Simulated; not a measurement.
# BN: stress in a strained cell

Aim: deform BN (equal xx and yy strain of -1 %) and compute stress, forces and field gradients with LAPW, PAW and all-electron datasets made for the crystal.

Computed with an electronic-structure code (DFT PBEsol, scalar-relativistic, unless a step's input says otherwise).

**Experimental background.**

Q: Is the gap direct or indirect, and at what energy does it appear?

A: In bulk crystals it is indirect. Photoluminescence at 8 K from crystals grown at high pressure and temperature shows phonon-assisted lines at 5.76, 5.79, 5.86 and 5.89 eV, which the authors take as proof of an indirect gap [3]. Reflectance of a bulk crystal at 10 K has a maximum at 6.1 eV, assigned to direct excitons [6]. A film laid down on sapphire by pulsed laser deposition absorbs most strongly near 214 nm at room temperature, and a Tauc plot was read as a direct gap of about 5.95 eV [8]. That reading is doubtful as a band gap, since the Tauc construction assumes band-to-band absorption without excitonic effects and the edge here is strongly excitonic. An exciton lies below the quasiparticle gap of its own kind, direct or indirect, by its binding energy, some tenths of an eV, and the phonon-assisted lines lie lower still by the energy of the emitted phonon.

Q: How wide are the valence bands?

A: Angle-resolved photoemission at 25 K, on a bulk-like flake exfoliated onto Nb-doped TiO₂, gives 6.8 eV for the π band and 19.4 eV for the π and σ bands together [5].

Q: What are the zone-centre phonon frequencies?

A: The high-frequency in-plane E₂g Raman mode lies at 1366.6 ± 0.2 cm⁻¹ as a mean over six bulk crystals [1], and at 1365.46 ± 0.04 cm⁻¹ in a floating-zone crystal of natural isotopic composition at 295 K [2]. The difference of 1.1 cm⁻¹ exceeds both stated errors and may come from spectrometer calibration. The interlayer shear mode of the same floating-zone crystal is at 51.78 ± 0.09 cm⁻¹ [2]. The infrared-active in-plane E₁u TO mode, fitted to room-temperature reflectance of three epitaxial films on sapphire between 8 and 60 nm thick, falls between 1367.15 and 1368.66 cm⁻¹ [7]; strain may contribute to this spread.

Q: How strongly do the layers bind?

A: Force microscopy on small mesas in ambient air at room temperature gives a cohesion energy of 0.326 ± 0.026 J/m² when the layers are pulled apart and 0.372 ± 0.015 J/m² when they are sheared [4]. The authors suggest that a little friction raises the shear result [4]. The first value is therefore the better one to set beside a calculated interlayer binding energy.

Q: What does pressure do?

A: Earlier work quoted in [3] found that the absorption edge moves down by 36 ± 1 meV/GPa up to 2.3 GPa. Other earlier measurements, also quoted there, show the high- and low-frequency E₂g modes rising by about 4 and 5 cm⁻¹/GPa between 0 and 11 GPa, and place the change to wurtzite BN near 13 GPa [3]. That pressure probably marks a kinetic onset on compression, so it is not a test of the enthalpy crossing between the two phases.

Sources

[1] "Raman Signature and Phonon Dispersion of Atomically Thin Boron Nitride" (2020, arXiv:2008.01656)
[2] "Growth of hexagonal BN crystals by traveling-solvent floating zone" (2024, arXiv:2412.17195)
[3] "Spontaneous emission of color centers at 4eV in hexagonal boron nitride under hydrostatic pressure" (2019, arXiv:1905.07985)
[4] "Direct measurements of interfacial adhesion in 2D materials and van der Waals heterostructures in ambient air" (2020, doi:10.1038/s41467-020-19411-7)
[5] "Electronic Structure of Exfoliated and Epitaxial Hexagonal Boron Nitride" (2018, arXiv:1807.11252)
[6] "Direct band-gap crossover in epitaxial monolayer boron nitride" (2019, doi:10.1038/s41467-019-10610-5)
[7] "Temperature induced giant shift of phonon energy in epitaxial boron nitride layers" (2022, arXiv:2204.12905)
[8] "Unidirectional domain growth of hexagonal boron nitride thin films" (2022, arXiv:2208.09469)

The runs below aren't set against these values.

### 1 The system as given

It takes space group P6_3/mmc (No. 194, hexagonal). The conventional cell has a = 2.504 Å, b = 2.504 Å, c = 6.661 Å, α = 90.00°, β = 90.00°, γ = 120.00°. B (site symmetry -6m2) is surrounded by 3 N at 1.45 Å. N (site symmetry -6m2) is surrounded by 3 B at 1.45 Å.

Coordinates:

```
CELL_PARAMETERS angstrom
2.50399 0.00000 0.00000
-1.25200 2.16852 0.00000
0.00000 0.00000 6.66120
ATOMIC_POSITIONS crystal
B 0.33333 0.66667 0.25000
B 0.66667 0.33333 0.75000
N 0.33333 0.66667 0.75000
N 0.66667 0.33333 0.25000
```

Atoms are numbered in the order of the input: B1, B2, N3, N4.

### 2 After the deformation

Space group P6_3/mmc before, P6_3/mmc after.

### 3 Full-potential LAPW

The input, input.yaml:

```yaml
crystal:
  lattice:
    - [2.4789517873, 0.0, 0.0]
    - [-1.2394758937, 2.1468352225, 0.0]
    - [0.0, 0.0, 6.6612]
  atoms:
    - { symbol: B, position: [0.3333333333, 0.6666666667, 0.25] }
    - { symbol: B, position: [0.6666666667, 0.3333333333, 0.75] }
    - { symbol: "N", position: [0.3333333333, 0.6666666667, 0.75] }
    - { symbol: "N", position: [0.6666666667, 0.3333333333, 0.25] }
kpoints:
  mp_grid: { grid: [11, 11, 4] }
  band_path:
    path:
      - [0.0, 0.0, 0.0]
      - [0.5, 0.0, 0.0]
      - [0.3333333333, 0.3333333333, 0.0]
      - [0.0, 0.0, 0.0]
      - [0.0, 0.0, 0.5]
      - [0.5, 0.0, 0.5]
      - [0.3333333333, 0.3333333333, 0.5]
      - [0.0, 0.0, 0.5]
      - [0.5, 0.0, 0.5]
    npoints: 5
scf:
  occupations: { method: fermi_dirac, width: 0.03 }
hamiltonian:
  xc: pbesol
  pseudopotentials: { kind: all_electron, lapw: { basis_error: 0.0005 } }
output:
  forces: true
  stress: true
  eigenvalues: true
```

Started as:

```console
$ dft run input.yaml --threads 1 --pin off --max-ram 4096MiB --backend cpu --events-out ev --progress --plain --runs-dir out
```

The log of the run, cut to the lines that bear on the results:

```text
LAPW: plane waves up to 12.373 Å⁻¹, error target 5.0e-4 eV per atom; small_component_spin mean_spin; B in spheres of 0.679 Å, 5 of its electrons in bands, Dirac shells []; N in spheres of 0.752 Å, 7 of its electrons in bands, Dirac shells []
[...]
Pseudopotentials: kind: all_electron
Pseudopotential: B, LAPW, valence charge 5, Koelling and Harmon's equation, gaussian nucleus
Pseudopotential: N, LAPW, valence charge 7, Koelling and Harmon's equation, gaussian nucleus
Functional definition: PBEsol
[...]
Crystal: 4 atoms, lattice volume = 35.450 Å³
Basis set: ecut = 583.2393408092105 eV, 1119 PW (Γ), exchange–correlation at level 2
Bands: 16, of which v1, the nominal top of the filled ones, is band 12 counted from 1 (11 counted from 0)
Symmetry: 24 space group operations
Space group: P63/mmc (ITA 194), of the structure as read, at distance tolerance 3.3e-5 Å
k-points: 48 of 484
[...]
SCF iter   1: F=—  HF=-4324.106797 eV  |F-HF|=—  |Δ(HF+E_count)|=         —  Δρ=1.58e-1  dr2=8.70e0  ethr=3.62e-2  ⟨swp⟩=2.2  Hψ=5500  notcnv=0
[...]
the basis was enlarged: its passes take 137.0 KiB over the memory plan, 1 of 1 planned eigensolver slots
[...]
SCF iter   7: F=-4320.375055 eV  HF=-4320.375055 eV  |F-HF|=5.14e-10  |Δ(HF+E_count)|=   2.61e-7  Δρ=1.40e-6  dr2=3.78e-10  ethr=1.14e-9  ⟨swp⟩=3.0  Hψ=1985  notcnv=0
[...]
NSCF: frozen V_eff on 41 k-points
SCF converged after 7 iterations
Free energy (F): -4320.375055 eV
[...]
E sigma→0 (E₀):  -4320.375055 eV
Fermi energy:    7.173047 eV
[...]
--- Forces (eV/Å), atoms counted from 1 ---
  atom   1  B      0.00000000     0.00000000    -0.00000000
  atom   2  B     -0.00000000    -0.00000000     0.00000000
  atom   3  N      0.00000000     0.00000000    -0.00000000
  atom   4  N     -0.00000000    -0.00000000     0.00000000
[...]
--- Stress (GPa, compression-positive) ---
       11.520759      -0.000000       0.000000
       -0.000000      11.520759       0.000000
        0.000000       0.000000       0.911157
  P = ⅓ Tr σ = 7.9842 GPa (79.842 kbar)
--- Band table (eV; the first three rows and the last of 48) ---
  k-point 0: bands = ["-367.7116", "-367.7116", "-165.3946", "-165.3945", "-12.9397", "-12.6464", "-1.4314", "0.6932", "3.7188", "3.7188", "3.7533", "3.7533", "10.0284", "15.2263", "16.7593", "16.7593"]
[...]
```

It took 22 s on 1 thread of Arm Neoverse V2, shared host; peak memory 0.43 GiB.

This run gives: pressure 7.98 GPa; gap 4.20 eV, indirect from M–K to M.

### 4 PAW on the default files

The input, input.yaml:

```yaml
crystal:
  lattice:
    - [2.4789517873, 0.0, 0.0]
    - [-1.2394758937, 2.1468352225, 0.0]
    - [0.0, 0.0, 6.6612]
  atoms:
    - { symbol: B, position: [0.3333333333, 0.6666666667, 0.25] }
    - { symbol: B, position: [0.6666666667, 0.3333333333, 0.75] }
    - { symbol: "N", position: [0.3333333333, 0.6666666667, 0.75] }
    - { symbol: "N", position: [0.6666666667, 0.3333333333, 0.25] }
kpoints:
  mp_grid: { grid: [11, 11, 4] }
scf:
  occupations: { method: fermi_dirac, width: 0.03 }
hamiltonian:
  xc: pbesol
  pseudopotentials: { kind: paw }
output:
  forces: true
  stress: true
  eigenvalues: true
  efg: { contact_densities: true }
```

Started as:

```console
$ dft run input.yaml --threads 1 --pin off --max-ram 4096MiB --backend cpu --events-out ev --progress --plain --runs-dir out
```

The log of the run, cut to the lines that bear on the results:

```text
[...]
Pseudopotentials: kind: paw
Pseudopotential: B, paw, valence charge 3, recommended cutoff 420 eV (normal)
Pseudopotential: N, paw, valence charge 5, recommended cutoff 420 eV (normal)
Functional definition: PBEsol
[...]
Crystal: 4 atoms, lattice volume = 35.450 Å³
Basis set: ecut = 420 eV, 665 PW (Γ), exchange–correlation on 36×36×90 points (8 copies of the dense FFT grid, shifted against one another)
Bands: 12, of which v1, the nominal top of the filled ones, is band 8 counted from 1 (7 counted from 0)
Symmetry: 24 space group operations
Space group: P63/mmc (ITA 194), of the structure as read, at distance tolerance 3.3e-5 Å
k-points: 48 of 484
[...]
SCF iter   1: F=—  HF=-1067.534410 eV  |F-HF|=—  |Δ(HF+E_count)|=         —  Δρ=8.46e-3  dr2=2.33e-2  ethr=1.77e-3  ⟨swp⟩=6.5  Hψ=3565  notcnv=0
[...]
       -0.000000      11.566073       0.000000
        0.000000       0.000000       0.889671
  P = ⅓ Tr σ = 8.0073 GPa (80.073 kbar)
--- PAW observables at the nuclei: V_zz in 10²¹ V/m², potentials from the cell's mean, atoms counted from 1 ---
  atom   1  B  V_zz =    +2.849991   η = 0.0000   by run symmetry: allowed
            electrostatic potential = -322.564102 V   contact ρ = 482.225308 e/Å³
  atom   2  B  V_zz =    +2.849991   η = 0.0000   by run symmetry: allowed
            electrostatic potential = -322.564102 V   contact ρ = 482.225308 e/Å³
  atom   3  N  V_zz =    +0.196387   η = 0.0000   by run symmetry: allowed
            electrostatic potential = -512.096736 V   contact ρ = 1401.143333 e/Å³
  atom   4  N  V_zz =    +0.196387   η = 0.0000   by run symmetry: allowed
            electrostatic potential = -512.096736 V   contact ρ = 1401.143333 e/Å³
--- Band table (eV; the first three rows and the last of 48) ---
  k-point 0: bands = ["-13.1280", "-12.8342", "-1.6214", "0.5029", "3.5356", "3.5356", "3.5695", "3.5695", "9.8364", "15.0350", "16.5861", "16.5861"]
[...]
```

Run time: 1.6 s. Hardware: 1 thread of Arm Neoverse V2, shared host; peak memory 0.3 GiB.

This run gives: pressure 8.01 GPa; gap on the k mesh 4.29 eV; Vzz B1 2.85 (η = 0.00), N3 0.20 (η = 0.00) (10²¹ V/m²).

### 5 All-electron PAW on datasets made for the crystal

Changes to input.yaml since step 4:

```diff
@@ -16,3 +16,3 @@
   xc: pbesol
-  pseudopotentials: { kind: paw }
+  pseudopotentials: { kind: all_electron, datasets: crystal }
 output:
```

Started as:

```console
$ dft run input.yaml --threads 1 --pin off --max-ram 4096MiB --backend cpu --events-out ev --progress --plain --runs-dir out
```

The log of the run, cut to the lines that bear on the results:

```text
[...]
Pseudopotentials: kind: all_electron
Pseudopotential: B, paw, valence charge 5, recommended cutoff 580 eV (normal), Koelling and Harmon's equation, gaussian nucleus
Pseudopotential: N, paw, valence charge 5, recommended cutoff 580 eV (normal), Koelling and Harmon's equation, gaussian nucleus
Functional definition: PBEsol
[...]
Crystal: 4 atoms, lattice volume = 35.450 Å³
Basis set: ecut = 580 eV, 1119 PW (Γ), exchange–correlation on 40×40×108 points (8 copies of the dense FFT grid, shifted against one another)
Bands: 12, of which v1, the nominal top of the filled ones, is band 8 counted from 1 (7 counted from 0)
Symmetry: 24 space group operations
Space group: P63/mmc (ITA 194), of the structure as read, at distance tolerance 3.3e-5 Å
k-points: 48 of 484
[...]
        0.000000       0.000000       0.914327
  P = ⅓ Tr σ = 7.9853 GPa (79.853 kbar)
  It holds what live shells' own plane waves past their cutoff add
--- PAW observables at the nuclei: V_zz in 10²¹ V/m², potentials from the cell's mean, atoms counted from 1 ---
  atom   1  B  V_zz =    +2.910744   η = 0.0000   by run symmetry: allowed
            electrostatic potential = -321.740413 V   contact ρ = 482.245310 e/Å³
  atom   2  B  V_zz =    +2.910744   η = 0.0000   by run symmetry: allowed
            electrostatic potential = -321.740413 V   contact ρ = 482.245310 e/Å³
  atom   3  N  V_zz =    +0.352245   η = 0.0000   by run symmetry: allowed
            electrostatic potential = -511.253105 V   contact ρ = 1401.385893 e/Å³
  atom   4  N  V_zz =    +0.352245   η = 0.0000   by run symmetry: allowed
            electrostatic potential = -511.253105 V   contact ρ = 1401.385893 e/Å³
--- Band table (eV; the first three rows and the last of 48) ---
  k-point 0: bands = ["-12.9397", "-12.6464", "-1.4314", "0.6932", "3.7188", "3.7188", "3.7533", "3.7533", "10.0285", "15.2264"]
[...]
```

Run time: 5.9 s. Hardware: 1 thread of Arm Neoverse V2, shared host; peak memory 0.48 GiB.

Result: pressure 7.99 GPa; gap on the k mesh 4.29 eV; Vzz B1 2.91 (η = 0.00), N3 0.35 (η = 0.00) (10²¹ V/m²).

### 6 Side by side

Stress (GPa, compression positive):

| method | xx | yy | zz | yz | xz | xy |
| --- | --- | --- | --- | --- | --- | --- |
| LAPW | 11.52 | 11.52 | 0.91 | 0.00 | 0.00 | 0.00 |
| PAW | 11.57 | 11.57 | 0.89 | 0.00 | 0.00 | 0.00 |
| crystal datasets | 11.52 | 11.52 | 0.91 | 0.00 | 0.00 | 0.00 |

| method | pressure (GPa) | gap on the k mesh (eV) | Vzz B1 (10²¹ V/m²) | Vzz N3 (10²¹ V/m²) | SCF cycles, by the record's count |
| --- | --- | --- | --- | --- | --- |
| LAPW | 7.98 | 4.29 | – | – | 7 |
| PAW | 8.01 | 4.29 | 2.85 | 0.20 | 6 |
| crystal datasets | 7.99 | 4.29 | 2.91 | 0.35 | 8 |

### 7 Results

| quantity | value |
| --- | --- |
| pressure | LAPW 7.98, PAW 8.01, crystal datasets 7.99 GPa |
| largest shear or deviatoric stress (LAPW) | 7.07 GPa |

The largest part of the stress beyond the pressure is 7.07 GPa in size, in the zz component; the atoms are carried along and not relaxed. No run of the undeformed cell stands beside it, so pressure and stress hold what the given cell had before the change, as far as its symmetry allows. PAW: stress within 0.05 GPa of LAPW. Crystal datasets: stress within 0.01 GPa of LAPW.
